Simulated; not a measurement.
# Si: a frozen normal mode

This session takes Si and sets out to trace the energy along mode 14.

Program: an electronic-structure code. Level of theory: DFT LDA, scalar-relativistic, plane waves, PAW. These are calculated values, not measurements.

**What is known from experiment.**

Raman lines of Si-III (BC8 silicon)

In Si-III, the body-centred cubic BC8 phase (space group $Ia\bar{3}$), each atom keeps four covalent neighbours in a distorted tetrahedron, and symmetry allows five Raman lines. The phase is metastable at ambient pressure, and the lines here come from material left by indentation, not from single crystals.

In nanoindented Si(100), micro-Raman spectra excited at 514.5 nm show Si-III peaks around $166$, $377$, $386$ and $438\ \mathrm{cm^{-1}}$ [1]. In micro-indented slices of lightly and heavily B-doped silicon, excited at 532 nm, peaks at $382$ and $435\ \mathrm{cm^{-1}}$ are assigned to the same phase [2]. The $382\ \mathrm{cm^{-1}}$ peak falls between the close pair of the first study and may be that pair unresolved; the upper lines differ by $3\ \mathrm{cm^{-1}}$.

Both sets of spectra also contain lines of Si-XII and Si-I [1, 2]. In the nanoindented samples the Si-I line is raised by compressive stress [1], which may also displace the Si-III lines. Against a static harmonic calculation, anharmonicity should lower the modes near $400\ \mathrm{cm^{-1}}$ by roughly a few $\mathrm{cm^{-1}}$, comparable to the differences between the two studies.

Sources

[1] "Carrier mediated reduction of stiffness in nanoindented crystalline Si(100)" (2016, arXiv:1605.03285)
[2] "Unveiling hole-facilitated amorphisation in pressure-induced phase transformation of silicon" (2024, arXiv:2412.04732)

This is context; the session makes no direct comparison.

**1. The system as given**

It takes space group Ia-3 (No. 206, cubic). The conventional cell has a = 6.567 Å, b = 6.567 Å, c = 6.567 Å, α = 90.00°, β = 90.00°, γ = 90.00°. Si (site symmetry 3) is surrounded by 4 Si at 2.33 to 2.36 Å.

Structure file:

```cif
data_structure
_symmetry_space_group_name_H-M 'Ia-3'
_symmetry_Int_Tables_number 206
_cell_length_a 6.5674
_cell_length_b 6.5674
_cell_length_c 6.5674
_cell_angle_alpha 90.000
_cell_angle_beta 90.000
_cell_angle_gamma 90.000
_cell_volume 283.26
loop_
_atom_site_label
_atom_site_type_symbol
_atom_site_symmetry_multiplicity
_atom_site_Wyckoff_symbol
_atom_site_fract_x
_atom_site_fract_y
_atom_site_fract_z
_atom_site_occupancy
Si1 Si 16 c 0.10224 0.10224 0.10224 1
```

This cell was relaxed beforehand with the same method: volume 17.70 Å³/atom, gap on the mesh none (metal).

**2. Zero of energy**

Reference values: F = -4868.2178 eV; pressure 0.00 GPa; largest force 0.003 eV/Å; gap on the mesh none (metal). It was computed beforehand with the settings of the runs below.

**3. The scan: a frozen normal mode**

Mode 14 of the phonon run on this cell, counted from the lowest, is frozen in: each atom moves by x times its row below, so x is the largest displacement.

```
atom      ux      uy      uz
 Si1   0.577   0.577   0.577
 Si2  -0.577  -0.577   0.577
 Si3   0.577  -0.577  -0.577
 Si4  -0.577   0.577  -0.577
 Si5  -0.577  -0.577  -0.577
 Si6   0.577   0.577  -0.577
 Si7  -0.577   0.577   0.577
 Si8   0.577  -0.577   0.577
```

**4. x = -0.120 Å**

Input file input.yaml:

```yaml
crystal:
  lattice:
    - [-3.2836945433, 3.2836945433, 3.2836945433]
    - [3.2836945433, -3.2836945433, 3.2836945433]
    - [3.2836945433, 3.2836945433, -3.2836945433]
  atoms:
    - { symbol: Si, position: [0.1833849031, 0.1833849031, 0.1833849031] }
    - { symbol: Si, position: [0.5, 0.0, 0.3166150969] }
    - { symbol: Si, position: [0.3166150969, 0.5, 0.0] }
    - { symbol: Si, position: [0.0, 0.3166150969, 0.5] }
    - { symbol: Si, position: [0.8166150969, 0.8166150969, 0.8166150969] }
    - { symbol: Si, position: [0.5, 0.0, 0.6833849031] }
    - { symbol: Si, position: [0.6833849031, 0.5, 0.0] }
    - { symbol: Si, position: [0.0, 0.6833849031, 0.5] }
basis:
  ecutwfc: 420
kpoints:
  mp_grid: { grid: [8, 8, 8] }
hamiltonian:
  xc: lda
scf:
  occupations: { method: gaussian, width: 0.15 }
output:
  forces: true
  stress: true
  eigenvalues: true
```

On the command line:

```console
dft run input.yaml --threads 2 --pin off --max-ram 5120MiB --backend cpu --events-out ev --progress --plain --runs-dir out
```

Output, cut to the lines that bear on the results:

```text
Warning: RAYON_NUM_THREADS=2 ignored (pool sized by the plan → 2); use --threads N
[...]
Pseudopotentials: kind: paw
Pseudopotential: Si, paw, valence charge 4, recommended cutoff 420 eV (normal), Si.paw
Functional definition: SPW92
[...]
Crystal: 8 atoms, lattice volume = 141.628 Å³
Basis set: ecut = 420 eV, 2779 PW (Γ)
Bands: 24, of which v1, the nominal top of the filled ones, is band 16 counted from 1 (15 counted from 0)
Symmetry: 24 space group operations
Space group: Ia-3 (ITA 206), of the structure as read, at distance tolerance 5.2e-5 Å
k-points: 35 of 512
[...]
SCF iter   1: F=—  HF=-4866.857906 eV  |F-HF|=—  |Δ(HF+E_count)|=         —  Δρ=3.93e-3  dr2=2.03e-2  ethr=1.77e-3  ⟨swp⟩=6.9  Hψ=4866  notcnv=0
[...]
SCF iter   6: F=-4866.851078 eV  HF=-4866.851078 eV  |F-HF|=1.44e-9  |Δ(HF+E_count)|=   6.68e-9  Δρ=1.14e-6  dr2=3.42e-9  ethr=2.89e-10  ⟨swp⟩=7.4  Hψ=4141  notcnv=0
[...]
SCF converged after 6 iterations
Free energy (F): -4866.851078 eV
[...]
E sigma→0 (E₀):  -4866.850804 eV
Entropy (-TS):   -0.000548 eV (-0.068 meV/atom)
Fermi energy:    7.745376 eV
[...]
--- Forces (eV/Å), atoms counted from 1 ---
  atom   1  Si     2.00003320     2.00003320     2.00003320
  atom   2  Si    -2.00003320    -2.00003320     2.00003320
  atom   3  Si     2.00003320    -2.00003320    -2.00003320
  atom   4  Si    -2.00003320     2.00003320    -2.00003320
  atom   5  Si    -2.00003320    -2.00003320    -2.00003320
  atom   6  Si     2.00003320     2.00003320    -2.00003320
  atom   7  Si    -2.00003320     2.00003320     2.00003320
  atom   8  Si     2.00003320    -2.00003320     2.00003320
[...]
--- Stress (GPa, compression-positive) ---
        7.870069       0.000000      -0.000000
        0.000000       7.870069      -0.000000
       -0.000000       0.000000       7.870069
  P = ⅓ Tr σ = 7.8701 GPa (78.701 kbar)
--- Band table (eV; the first three rows and the last of 35) ---
  k-point 0: bands = ["-5.3565", "-0.9740", "-0.9740", "-0.9740", "-0.4044", "1.2792", "1.2792", "1.2792", "2.4924", "2.4924", "3.7974", "3.7974", "3.7974", "6.3389", "6.5614", "6.5614", "8.9077", "8.9077", "8.9077", "11.1484", "11.1484", "11.1484", "13.2030", "13.2030"]
[...]
```

It took 14 s on 2 threads of AMD EPYC (Zen 3), shared host; peak memory 0.42 GiB.

**5. Point x = 0.090 Å**

Input file input.yaml:

```yaml
crystal:
  lattice:
    - [-3.2836945433, 3.2836945433, 3.2836945433]
    - [3.2836945433, -3.2836945433, 3.2836945433]
    - [3.2836945433, 3.2836945433, -3.2836945433]
  atoms:
    - { symbol: Si, position: [0.2203078126, 0.2203078126, 0.2203078126] }
    - { symbol: Si, position: [0.5, 0.0, 0.2796921874] }
    - { symbol: Si, position: [0.2796921874, 0.5, 0.0] }
    - { symbol: Si, position: [0.0, 0.2796921874, 0.5] }
    - { symbol: Si, position: [0.7796921874, 0.7796921874, 0.7796921874] }
    - { symbol: Si, position: [0.5, 0.0, 0.7203078126] }
    - { symbol: Si, position: [0.7203078126, 0.5, 0.0] }
    - { symbol: Si, position: [0.0, 0.7203078126, 0.5] }
basis:
  ecutwfc: 420
kpoints:
  mp_grid: { grid: [8, 8, 8] }
hamiltonian:
  xc: lda
scf:
  occupations: { method: gaussian, width: 0.15 }
output:
  forces: true
  stress: true
  eigenvalues: true
  write_density: true
  write_potential: true
  elf: true
  volumetric_format: npy
```

On the command line:

```console
dft run input.yaml --threads 2 --pin off --max-ram 5120MiB --backend cpu --events-out ev --progress --plain --runs-dir out
```

Output, cut to the lines that bear on the results:

```text
Warning: RAYON_NUM_THREADS=2 ignored (pool sized by the plan → 2); use --threads N
[...]
[... 3 set-up lines as earlier in the session ...]
[...]
Crystal: 8 atoms, lattice volume = 141.628 Å³
Basis set: ecut = 420 eV, 2779 PW (Γ)
Bands: 24, of which v1, the nominal top of the filled ones, is band 16 counted from 1 (15 counted from 0)
[... 2 set-up lines as earlier in the session ...]
k-points: 35 of 512
[...]
SCF iter   1: F=—  HF=-4867.903123 eV  |F-HF|=—  |Δ(HF+E_count)|=         —  Δρ=4.08e-3  dr2=1.44e-2  ethr=1.77e-3  ⟨swp⟩=6.9  Hψ=4857  notcnv=0
[...]
SCF iter   6: F=-4867.900267 eV  HF=-4867.900267 eV  |F-HF|=8.19e-12  |Δ(HF+E_count)|=   1.38e-9  Δρ=2.32e-7  dr2=4.71e-11  ethr=4.74e-11  ⟨swp⟩=9.9  Hψ=5399  notcnv=0
[...]
SCF converged after 6 iterations
Free energy (F): -4867.900267 eV
[...]
E sigma→0 (E₀):  -4867.889241 eV
Entropy (-TS):   -0.022053 eV (-2.757 meV/atom)
Fermi energy:    7.591479 eV
[...]
--- Forces (eV/Å), atoms counted from 1 ---
  atom   1  Si    -0.39571550    -0.39571550    -0.39571550
  atom   2  Si     0.39571550     0.39571550    -0.39571550
  atom   3  Si    -0.39571550     0.39571550     0.39571550
  atom   4  Si     0.39571550    -0.39571550     0.39571550
  atom   5  Si     0.39571550     0.39571550     0.39571550
  atom   6  Si    -0.39571550    -0.39571550     0.39571550
  atom   7  Si     0.39571550    -0.39571550    -0.39571550
  atom   8  Si    -0.39571550     0.39571550    -0.39571550
[...]
--- Stress (GPa, compression-positive) ---
       -2.506970       0.000000      -0.000000
        0.000000      -2.506970       0.000000
        0.000000       0.000000      -2.506970
  P = ⅓ Tr σ = -2.5070 GPa (-25.070 kbar)
--- Band table (eV; the first three rows and the last of 35) ---
[... band rows left out ...]
[...]
```

It took 17 s on 2 threads of AMD EPYC (Zen 3), shared host; peak memory 0.43 GiB.

Axes a, b and c in the maps are those of this run's conventional cell (a, b, c = 6.567, 6.567, 6.567 Å).

Density in a lattice plane of the grid's cell (edges 6.57 and 6.57 Å, at 0.110 of the third edge), which holds Si.

Values in e/Å³, 12 rows by 12 columns:
```
0.18 0.19 0.26 0.44 0.26 0.12 0.39 0.21 0.09 0.08 0.11 0.15
0.13 0.09 0.12 0.28 0.29 0.23 0.33 0.16 0.08 0.10 0.17 0.20
0.22 0.10 0.08 0.17 0.34 0.37 0.22 0.10 0.08 0.17 0.34 0.37
0.33 0.16 0.08 0.10 0.17 0.20 0.13 0.09 0.12 0.28 0.29 0.23
0.39 0.21 0.09 0.08 0.11 0.15 0.18 0.19 0.26 0.44 0.26 0.12
0.33 0.19 0.10 0.07 0.10 0.19 0.33 0.36 0.48 0.55 0.48 0.36
0.18 0.15 0.11 0.08 0.09 0.21 0.39 0.12 0.26 0.44 0.26 0.19
0.13 0.20 0.17 0.10 0.08 0.16 0.33 0.23 0.29 0.28 0.12 0.09
0.22 0.37 0.34 0.17 0.08 0.10 0.22 0.37 0.34 0.17 0.08 0.10
0.33 0.23 0.29 0.28 0.12 0.09 0.13 0.20 0.17 0.10 0.08 0.16
0.39 0.12 0.26 0.44 0.26 0.19 0.18 0.15 0.11 0.08 0.09 0.21
0.33 0.36 0.48 0.55 0.48 0.36 0.33 0.19 0.10 0.07 0.10 0.19
```
Columns run along the first of these edges and rows up along the second, over one cell in 12 and 12 even steps from the bottom left corner. Atoms in the plane (fractional): Si at (0.11, 0.11), Si at (0.39, 0.89), Si at (0.61, 0.39), Si at (0.89, 0.61).

ELF in the same plane.

Ten even steps from ' ' (0.07) to '@' (0.94):
```
++++++**%%@@@@@@**::::==****==::          ::--==
------==**%%%%**------::++**==::        ..::----
::..  ..--++**++----::::==++--..      ::--====--
--..    ..--******++++++++==::      ::++**##**++
==::      ::==##%%%%##**==::      ::==##%%%%##**
++==::      ::++**##**++--..    ..--******++++++
==++--..      ::--====--::..  ..--++**++----::::
++**==::        ..::----------==**%%%%**------::
****==::          ::--==++++++**%%@@@@@@**::::==
##**==::          ::==**##**++++%%@@@@@@%%++++**
++==--::          ::==****==::::**@@@@@@%%**++++
------::..        ::==**++::------**%%%%**==----
::--====--::      ..--++==::::----++**++--..  ..
--++**##**++::      ::==++++++++******--..    ..
==**##%%%%##==::      ::==**##%%%%##==::      ::
++++++++******--..    ..--++**##**++::      ::==
==::::----++**++--..  ..::--====--::      ..--++
++::------**%%%%**==----------::..        ::==**
**==::::**@@@@@@%%**++++++==--::          ::==**
##**++++%%@@@@@@%%++++**##**==::          ::==**
```
Columns run along the first of these edges and rows up along the second, over one cell in 24 and 20 even steps from the bottom left corner. Atoms in the plane (fractional): Si at (0.11, 0.11), Si at (0.39, 0.89), Si at (0.61, 0.39), Si at (0.89, 0.61).

Both are smooth fields of the valence electrons: close to the nuclei they are not physical.

The highest ELF values outside the cores: 0.94 on the Si–Si line, 1.1 Å from Si.

**6. Point x = -0.060 Å**

Input file input.yaml:

```yaml
crystal:
  lattice:
    - [-3.2836945433, 3.2836945433, 3.2836945433]
    - [3.2836945433, -3.2836945433, 3.2836945433]
    - [3.2836945433, 3.2836945433, -3.2836945433]
  atoms:
    - { symbol: Si, position: [0.1939343058, 0.1939343058, 0.1939343058] }
    - { symbol: Si, position: [0.5, 0.0, 0.3060656942] }
    - { symbol: Si, position: [0.3060656942, 0.5, 0.0] }
    - { symbol: Si, position: [0.0, 0.3060656942, 0.5] }
    - { symbol: Si, position: [0.8060656942, 0.8060656942, 0.8060656942] }
    - { symbol: Si, position: [0.5, 0.0, 0.6939343058] }
    - { symbol: Si, position: [0.6939343058, 0.5, 0.0] }
    - { symbol: Si, position: [0.0, 0.6939343058, 0.5] }
basis:
  ecutwfc: 420
kpoints:
  mp_grid: { grid: [8, 8, 8] }
hamiltonian:
  xc: lda
scf:
  occupations: { method: gaussian, width: 0.15 }
output:
  forces: true
  stress: true
  eigenvalues: true
```

On the command line:

```console
dft run input.yaml --threads 2 --pin off --max-ram 5120MiB --backend cpu --events-out ev --progress --plain --runs-dir out
```

Output, cut to the lines that bear on the results:

```text
[...]
SCF converged after 6 iterations
Free energy (F): -4867.946259 eV
[...]
E sigma→0 (E₀):  -4867.944959 eV
Entropy (-TS):   -0.002600 eV (-0.325 meV/atom)
Fermi energy:    7.743800 eV
[...]
--- Forces (eV/Å), atoms counted from 1 ---
  atom   1  Si     0.73314716     0.73314716     0.73314716
  atom   2  Si    -0.73314716    -0.73314716     0.73314716
  atom   3  Si     0.73314716    -0.73314716    -0.73314716
  atom   4  Si    -0.73314716     0.73314716    -0.73314716
  atom   5  Si    -0.73314716    -0.73314716    -0.73314716
  atom   6  Si     0.73314716     0.73314716    -0.73314716
  atom   7  Si    -0.73314716     0.73314716     0.73314716
  atom   8  Si     0.73314716    -0.73314716     0.73314716
[...]
--- Stress (GPa, compression-positive) ---
        3.063506       0.000000       0.000000
        0.000000       3.063506       0.000000
        0.000000       0.000000       3.063506
  P = ⅓ Tr σ = 3.0635 GPa (30.635 kbar)
--- Band table (eV; the first three rows and the last of 35) ---
  k-point 0: bands = ["-5.2534", "-0.6074", "-0.6074", "-0.6074", "-0.5509", "1.2331", "1.2331", "1.2331", "2.5628", "2.5628", "3.6328", "3.6328", "3.6328", "6.3893", "6.3893", "6.6279", "9.1852", "9.1852", "9.1852", "11.3257", "11.3257", "11.3257", "13.3957", "13.3957"]
[...]
```

Run time: 14 s. Hardware: 2 threads of AMD EPYC (Zen 3), shared host; peak memory 0.42 GiB.

**7. x = 0.030 Å**

Input file input.yaml:

```yaml
crystal:
  lattice:
    - [-3.2836945433, 3.2836945433, 3.2836945433]
    - [3.2836945433, -3.2836945433, 3.2836945433]
    - [3.2836945433, 3.2836945433, -3.2836945433]
  atoms:
    - { symbol: Si, position: [0.2097584099, 0.2097584099, 0.2097584099] }
    - { symbol: Si, position: [0.5, 0.0, 0.2902415901] }
    - { symbol: Si, position: [0.2902415901, 0.5, 0.0] }
    - { symbol: Si, position: [0.0, 0.2902415901, 0.5] }
    - { symbol: Si, position: [0.7902415901, 0.7902415901, 0.7902415901] }
    - { symbol: Si, position: [0.5, 0.0, 0.7097584099] }
    - { symbol: Si, position: [0.7097584099, 0.5, 0.0] }
    - { symbol: Si, position: [0.0, 0.7097584099, 0.5] }
basis:
  ecutwfc: 420
kpoints:
  mp_grid: { grid: [8, 8, 8] }
hamiltonian:
  xc: lda
scf:
  occupations: { method: gaussian, width: 0.15 }
output:
  forces: true
  stress: true
  eigenvalues: true
  write_density: true
  write_potential: true
  elf: true
  volumetric_format: npy
```

On the command line:

```console
dft run input.yaml --threads 2 --pin off --max-ram 5120MiB --backend cpu --events-out ev --progress --plain --runs-dir out
```

Output, cut to the lines that bear on the results:

```text
Warning: RAYON_NUM_THREADS=2 ignored (pool sized by the plan → 2); use --threads N
[...]
[... 3 set-up lines as earlier in the session ...]
[...]
Crystal: 8 atoms, lattice volume = 141.628 Å³
Basis set: ecut = 420 eV, 2779 PW (Γ)
Bands: 24, of which v1, the nominal top of the filled ones, is band 16 counted from 1 (15 counted from 0)
[... 2 set-up lines as earlier in the session ...]
k-points: 35 of 512
[...]
SCF iter   1: F=—  HF=-4868.176125 eV  |F-HF|=—  |Δ(HF+E_count)|=         —  Δρ=3.98e-3  dr2=1.61e-2  ethr=1.77e-3  ⟨swp⟩=6.9  Hψ=4874  notcnv=0
[...]
SCF iter   6: F=-4868.172397 eV  HF=-4868.172397 eV  |F-HF|=1.82e-12  |Δ(HF+E_count)|=   1.22e-9  Δρ=4.45e-7  dr2=2.40e-10  ethr=1.43e-10  ⟨swp⟩=9.9  Hψ=5563  notcnv=0
[...]
SCF converged after 6 iterations
Free energy (F): -4868.172397 eV
[...]
E sigma→0 (E₀):  -4868.165821 eV
Entropy (-TS):   -0.013153 eV (-1.644 meV/atom)
Fermi energy:    7.661139 eV
[...]
--- Forces (eV/Å), atoms counted from 1 ---
  atom   1  Si    -0.20750797    -0.20750797    -0.20750797
  atom   2  Si     0.20750797     0.20750797    -0.20750797
  atom   3  Si    -0.20750797     0.20750797     0.20750797
  atom   4  Si     0.20750797    -0.20750797     0.20750797
  atom   5  Si     0.20750797     0.20750797     0.20750797
  atom   6  Si    -0.20750797    -0.20750797     0.20750797
  atom   7  Si     0.20750797    -0.20750797    -0.20750797
  atom   8  Si    -0.20750797     0.20750797    -0.20750797
[...]
--- Stress (GPa, compression-positive) ---
       -1.070936       0.000000      -0.000000
        0.000000      -1.070936       0.000000
       -0.000000       0.000000      -1.070936
  P = ⅓ Tr σ = -1.0709 GPa (-10.709 kbar)
--- Band table (eV; the first three rows and the last of 35) ---
[... band rows left out ...]
[...]
```

Wall time 18 s (2 threads of AMD EPYC (Zen 3), shared host); peak memory 0.43 GiB.

Axes a, b and c in the maps are those of this run's conventional cell (a, b, c = 6.567, 6.567, 6.567 Å).

Density in a lattice plane of the grid's cell (edges 6.57 and 6.57 Å, at 0.105 of the third edge), which holds Si.

Ten even steps from '0' (0.07 e/Å³) to '9' (0.54 e/Å³):
```
444457996325753100000123
222234673003652100001122
100012454224542000001222
100001356666421000013433
310000135664310000135664
421000013433100001356666
542000001222100012454224
652100001122222234673003
753100000123444457996325
643100000134666689998666
432100000135752369975444
222110000125630037643222
122210000024542245421000
133431000012466665310000
346653100001346653100001
466665310000133431000012
542245421000122210000024
630037643222222110000125
752369975444432100000135
666689998666643100000134
```
Columns run along the first of these edges and rows up along the second, over one cell in 24 and 20 even steps from the bottom left corner. Atoms in the plane (fractional): Si at (0.10, 0.10), Si at (0.40, 0.90), Si at (0.60, 0.40), Si at (0.90, 0.60).

ELF in the same plane.

Values, 12 rows by 12 columns:
```
0.51 0.46 0.67 0.86 0.45 0.32 0.56 0.51 0.14 0.09 0.21 0.40
0.31 0.13 0.27 0.64 0.47 0.35 0.47 0.35 0.10 0.19 0.51 0.55
0.50 0.14 0.10 0.47 0.79 0.78 0.50 0.14 0.10 0.47 0.79 0.78
0.47 0.35 0.10 0.19 0.51 0.55 0.31 0.13 0.27 0.64 0.47 0.35
0.55 0.51 0.14 0.09 0.21 0.40 0.51 0.46 0.67 0.86 0.44 0.32
0.74 0.53 0.18 0.09 0.18 0.53 0.74 0.49 0.79 0.94 0.79 0.49
0.51 0.40 0.21 0.09 0.14 0.51 0.55 0.33 0.45 0.86 0.67 0.46
0.31 0.55 0.51 0.19 0.10 0.35 0.47 0.35 0.47 0.64 0.27 0.13
0.50 0.78 0.79 0.47 0.10 0.14 0.50 0.78 0.79 0.47 0.10 0.14
0.47 0.35 0.47 0.64 0.27 0.13 0.31 0.55 0.51 0.19 0.10 0.35
0.55 0.32 0.45 0.86 0.67 0.46 0.51 0.40 0.21 0.09 0.14 0.51
0.74 0.49 0.79 0.94 0.79 0.50 0.74 0.53 0.18 0.09 0.18 0.53
```
Columns run along the first of these edges and rows up along the second, over one cell in 12 and 12 even steps from the bottom left corner. Atoms in the plane (fractional): Si at (0.10, 0.10), Si at (0.40, 0.90), Si at (0.60, 0.40), Si at (0.90, 0.60).

Both are smooth fields of the valence electrons: close to the nuclei they are not physical.

Maxima of ELF outside the ion cores: 0.94 on the Si–Si line, 1.1 Å from Si.

**8. x = 0.120 Å**

Input file input.yaml:

```yaml
crystal:
  lattice:
    - [-3.2836945433, 3.2836945433, 3.2836945433]
    - [3.2836945433, -3.2836945433, 3.2836945433]
    - [3.2836945433, 3.2836945433, -3.2836945433]
  atoms:
    - { symbol: Si, position: [0.2255825139, 0.2255825139, 0.2255825139] }
    - { symbol: Si, position: [0.5, 0.0, 0.2744174861] }
    - { symbol: Si, position: [0.2744174861, 0.5, 0.0] }
    - { symbol: Si, position: [0.0, 0.2744174861, 0.5] }
    - { symbol: Si, position: [0.7744174861, 0.7744174861, 0.7744174861] }
    - { symbol: Si, position: [0.5, 0.0, 0.7255825139] }
    - { symbol: Si, position: [0.7255825139, 0.5, 0.0] }
    - { symbol: Si, position: [0.0, 0.7255825139, 0.5] }
basis:
  ecutwfc: 420
kpoints:
  mp_grid: { grid: [8, 8, 8] }
hamiltonian:
  xc: lda
scf:
  occupations: { method: gaussian, width: 0.15 }
output:
  forces: true
  stress: true
  eigenvalues: true
```

On the command line:

```console
dft run input.yaml --threads 2 --pin off --max-ram 5120MiB --backend cpu --events-out ev --progress --plain --runs-dir out
```

Output, cut to the lines that bear on the results:

```text
Warning: RAYON_NUM_THREADS=2 ignored (pool sized by the plan → 2); use --threads N
[...]
[... 3 set-up lines as earlier in the session ...]
[...]
Crystal: 8 atoms, lattice volume = 141.628 Å³
Basis set: ecut = 420 eV, 2779 PW (Γ)
Bands: 24, of which v1, the nominal top of the filled ones, is band 16 counted from 1 (15 counted from 0)
[... 2 set-up lines as earlier in the session ...]
k-points: 35 of 512
[...]
SCF iter   1: F=—  HF=-4867.737391 eV  |F-HF|=—  |Δ(HF+E_count)|=         —  Δρ=4.20e-3  dr2=1.54e-2  ethr=1.77e-3  ⟨swp⟩=6.9  Hψ=4864  notcnv=0
[...]
SCF iter   6: F=-4867.734255 eV  HF=-4867.734255 eV  |F-HF|=9.09e-12  |Δ(HF+E_count)|=   2.27e-9  Δρ=2.76e-7  dr2=1.10e-10  ethr=2.72e-11  ⟨swp⟩=6.1  Hψ=3367  notcnv=0
[...]
SCF converged after 6 iterations
Free energy (F): -4867.734255 eV
[...]
E sigma→0 (E₀):  -4867.722705 eV
Entropy (-TS):   -0.023101 eV (-2.888 meV/atom)
Fermi energy:    7.588102 eV
[...]
--- Forces (eV/Å), atoms counted from 1 ---
  atom   1  Si    -0.39554751    -0.39554751    -0.39554751
  atom   2  Si     0.39554751     0.39554751    -0.39554751
  atom   3  Si    -0.39554751     0.39554751     0.39554751
  atom   4  Si     0.39554751    -0.39554751     0.39554751
  atom   5  Si     0.39554751     0.39554751     0.39554751
  atom   6  Si    -0.39554751    -0.39554751     0.39554751
  atom   7  Si     0.39554751    -0.39554751    -0.39554751
  atom   8  Si    -0.39554751     0.39554751    -0.39554751
[...]
--- Stress (GPa, compression-positive) ---
       -2.992610       0.000000       0.000000
        0.000000      -2.992610      -0.000000
        0.000000      -0.000000      -2.992610
  P = ⅓ Tr σ = -2.9926 GPa (-29.926 kbar)
--- Band table (eV; the first three rows and the last of 35) ---
[... band rows left out ...]
[...]
```

It took 14 s on 2 threads of AMD EPYC (Zen 3), shared host; peak memory 0.42 GiB.

[end of part 1 of 2]
